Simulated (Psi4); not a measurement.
**CH6Ge (methyl germane): r2SCAN/def2-SVPD**

Aim: the vertical ionisation energy of CH6Ge (methyl germane) at r2SCAN/def2-SVPD, from 2 runs. 

Program for the calculation: Psi4 1.11.

5 further runs of the same task are left out: 2 that didn't finish, 3 set aside as unsound or not needed.

**Experimental background.**

From NIST CCCBDB, for the gas: dipole moment 0.64 D.

The results are compared with them further down.

## Step 1: The structure to begin with

The species is CH6Ge (8 atoms), meant as a singlet with charge 0. As SMILES, `[CH3][GeH3]`. The coordinates come from a PBE0-D4/def2-TZVP relaxation.

Bond lengths: C1–Ge2 1.953 Å, C1–H3 1.090 Å, C1–H4 1.090 Å, C1–H5 1.091 Å, Ge2–H6 1.539 Å, Ge2–H7 1.539 Å, Ge2–H8 1.539 Å. Some angles: C1–Ge2–H6 110.4°, C1–Ge2–H7 110.4°, C1–Ge2–H8 110.4°, Ge2–C1–H3 110.3°, Ge2–C1–H4 110.3°, Ge2–C1–H5 110.3°, H6–Ge2–H7 108.5°, H6–Ge2–H8 108.5°, H7–Ge2–H8 108.5°, H3–C1–H4 108.6°.

## Step 2: Energy and gradient at r2SCAN/def2-SVPD

The input, calc.in:

```
memory 1600 mb

molecule mol {
  0 1
  C
  Ge 1 1.952803
  H 1 1.090398 2 110.30012
  H 1 1.09046 3 108.63383 2 -121.00575
  H 1 1.090551 3 108.62587 4 -117.99856
  H 2 1.539319 1 110.41329 3 -59.81003
  H 2 1.539302 6 108.5094 1 121.14125
  H 2 1.539231 7 108.50909 6 -117.71891
  units angstrom
  symmetry c1
  no_reorient
  no_com
}

set reference rks
set puream true
set e_convergence 1e-09
set d_convergence 1e-08
set scf_type pk
set dft_radial_points 99
set dft_spherical_points 590

e, wfn = gradient("r2scan/def2-SVPD", return_wfn=True)
```

On the command line:

```bash
psi4 -i calc.in -o calc.out -n 1
```

calc.out:

```text
[...]
  Running in c1 symmetry.
[...]
  Nuclear repulsion =  119.994923562683525
[...]
  Multiplicity = 1
[...]
  Nalpha       = 22
  Nbeta        = 22
[...]
    Number of basis functions: 106
[...]
   @RKS iter   1: -2116.75113141456086   -1.68825e+00   2.40484e-02 DIIS/ADIIS
[...]
   @RKS iter  11: -2118.38423145932029   -7.27596e-12   4.04288e-09 DIIS
[...]
    Orbital Energies [Eh]
    ---------------------
    Doubly Occupied:
       1A   -398.100746     2A    -49.565225     3A    -44.066845
       4A    -44.066845     5A    -44.066638     6A    -10.045365
       7A     -6.145620     8A     -4.298759     9A     -4.298759
      10A     -4.298274    11A     -1.111265    12A     -1.111265
      13A     -1.110845    14A     -1.108443    15A     -1.108442
      16A     -0.662030    17A     -0.501455    18A     -0.381341
      19A     -0.381318    20A     -0.302125    21A     -0.302115
      22A     -0.293421
[...]
  @RKS Final Energy: -2118.38423145932029
   => Energetics <=
    Nuclear Repulsion Energy =            119.9949235626835247
    One-Electron Energy =               -3188.2740342294778202
    Two-Electron Energy =                1036.5409751716886149
    DFT Exchange-Correlation Energy =     -86.6460959642145099
    Empirical Dispersion Energy =           0.0000000000000000
    VV10 Nonlocal Energy =                  0.0000000000000000
    Total Energy =                      -2118.3842314593202900
[...]
 Multipole Moments:
 ------------------------------------------------------------------------------------
     Multipole            Electronic (a.u.)      Nuclear  (a.u.)        Total (a.u.)
 ------------------------------------------------------------------------------------
 L = 1.  Multiply by 2.5417464519 to convert [e a0] to [Debye]
 Dipole X            :         -0.0000124           -0.0000717           -0.0000841
 Dipole Y            :          0.0000901           -0.0000759            0.0000142
 Dipole Z            :          5.9367614           -6.2223594           -0.2855980
 Magnitude           :                                                    0.2855980
[...]
  -Total Gradient:
     Atom            X                  Y                   Z
    ------   -----------------  -----------------  -----------------
       1        0.000059056523     0.000066813356    -0.006371152069
       2       -0.000026209562     0.000006140152    -0.001731353459
       3       -0.000000862490    -0.005234334692     0.002281329534
       4       -0.004497503845     0.002592688528     0.002269370609
       5        0.004443513315     0.002577065497     0.002248152566
       6        0.000846323508     0.000494651641     0.000428288306
       7        0.000004985029    -0.000975527030     0.000428980108
       8       -0.000829488950     0.000471676490     0.000421153135
[...]
```

It took 55 s on 1 thread of Intel Xeon Platinum 8488C (Sapphire Rapids), shared host; peak memory 0.69 GiB.

## Step 3: The doublet cation: a single-point energy at U-r2SCAN/def2-SVPD

The input, input.inp:

```
memory 1600 MB

molecule {
  1 2
  C
  Ge 1 1.952803
  H 1 1.090398 2 110.30012
  H 1 1.09046 3 108.63383 2 -121.00575
  H 1 1.090551 3 108.62587 4 -117.99856
  H 2 1.539319 1 110.41329 3 -59.81003
  H 2 1.539302 6 108.5094 1 121.14125
  H 2 1.539231 7 108.50909 6 -117.71891
  symmetry c1
}

set {
  basis                def2-SVPD
  reference            uks
  puream               true
  e_convergence        1e-09
  d_convergence        1e-08
  scf_type             pk
  dft_radial_points    99
  dft_spherical_points 590
  maxiter              200
}

e, wfn = energy("r2scan", return_wfn=True)
oeprop(wfn, "LOWDIN_CHARGES", "QUADRUPOLE", "WIBERG_LOWDIN_INDICES")
print_variables()
```

On the command line:

```bash
psi4 -i input.inp -o input.out -n 1
```

input.out:

```text
[...]
  Running in c1 symmetry.
[...]
  Nuclear repulsion =  119.994923562683525
[...]
  Multiplicity = 2
[...]
  Nalpha       = 22
  Nbeta        = 21
[...]
    Number of basis functions: 106
[...]
   @UKS iter   1: -2116.52116760259923   -1.45829e+00   2.33585e-02 DIIS/ADIIS
[...]
   @UKS iter  21: -2117.97454303120412   -2.72848e-12   5.40973e-09 DIIS
[...]
   @S^2 Observed:                7.546850906E-01
[...]
    Orbital Energies [Eh]
    ---------------------
    Alpha Occupied:
       1A   -398.376190     2A    -49.840135     3A    -44.344189
       4A    -44.340744     5A    -44.340743     6A    -10.354776
       7A     -6.420408     8A     -4.581046     9A     -4.569447
      10A     -4.569442    11A     -1.393353    12A     -1.387358
      13A     -1.387351    14A     -1.378381    15A     -1.378377
      16A     -0.962282    17A     -0.765167    18A     -0.654211
      19A     -0.654199    20A     -0.603116    21A     -0.540888
      22A     -0.540821
    Alpha Virtual:
      23A     -0.203573    24A     -0.176304    25A     -0.168120
[...]
  @UKS Final Energy: -2117.97454303120412
   => Energetics <=
    Nuclear Repulsion Energy =            119.9949235626835247
    One-Electron Energy =               -3176.2654419129248708
    Two-Electron Energy =                1024.6445783164263048
    DFT Exchange-Correlation Energy =     -86.3486029973894347
    Empirical Dispersion Energy =           0.0000000000000000
    VV10 Nonlocal Energy =                  0.0000000000000000
    Total Energy =                      -2117.9745430312041208
[...]
 Multipole Moments:
 ------------------------------------------------------------------------------------
     Multipole            Electronic (a.u.)      Nuclear  (a.u.)        Total (a.u.)
 ------------------------------------------------------------------------------------
 L = 1.  Multiply by 2.5417464519 to convert [e a0] to [Debye]
 Dipole X            :          0.0004977           -0.0000717            0.0004259
 Dipole Y            :          0.0002270           -0.0000759            0.0001512
 Dipole Z            :          5.0089340           -6.2223594           -1.2134254
 Magnitude           :                                                    1.2134255
 L = 2.  Multiply by 1.3450342976 to convert [e a0^2] to [Debye ang]
 Quadrupole XX       :        -33.1445867           16.7509137          -16.3936730
 Quadrupole XY       :          0.0005307            0.0003401            0.0008708
[...]
```

It took 1.8 min on 1 thread of Intel Xeon Platinum 8488C (Sapphire Rapids), shared host; peak memory 0.68 GiB.

## Step 4: Summary of results

At r2SCAN/def2-SVPD:

| quantity | value |
| --- | --- |
| singlet CH6Ge: total energy | -2118.38423 Eh |
| singlet CH6Ge: dipole moment | 0.73 D |
| singlet CH6Ge: HOMO energy | -7.98 eV |
| singlet CH6Ge: LUMO energy | 0.39 eV |
| singlet CH6Ge: HOMO–LUMO gap | 8.38 eV |
| singlet CH6Ge: largest force on an atom | 0.328 eV/Å |
| doublet cation: total energy | -2117.97454 Eh |
| doublet cation: HOMO energy (highest over α and β) | -14.49 eV |
| doublet cation: LUMO energy (lowest over α and β) | -14.19 eV |
| doublet cation: ⟨S²⟩ | 0.755 |
| vertical ionisation energy (to the doublet cation) | 11.148 eV |

**Reading.** Removing an electron at fixed nuclei costs 11.15 eV (1076 kJ/mol). The largest force (singlet CH6Ge) is 0.33 eV/Å: the shape isn't a stationary point for this species at this level. The negative HOMO energy of the first species, 7.98 eV, lies 3.16 eV below that difference. At r2SCAN/def2-SVPD: Experiment gives 0.64 D for the dipole moment (NIST CCCBDB), so the computed value is 0.09 D (13 %) too high.
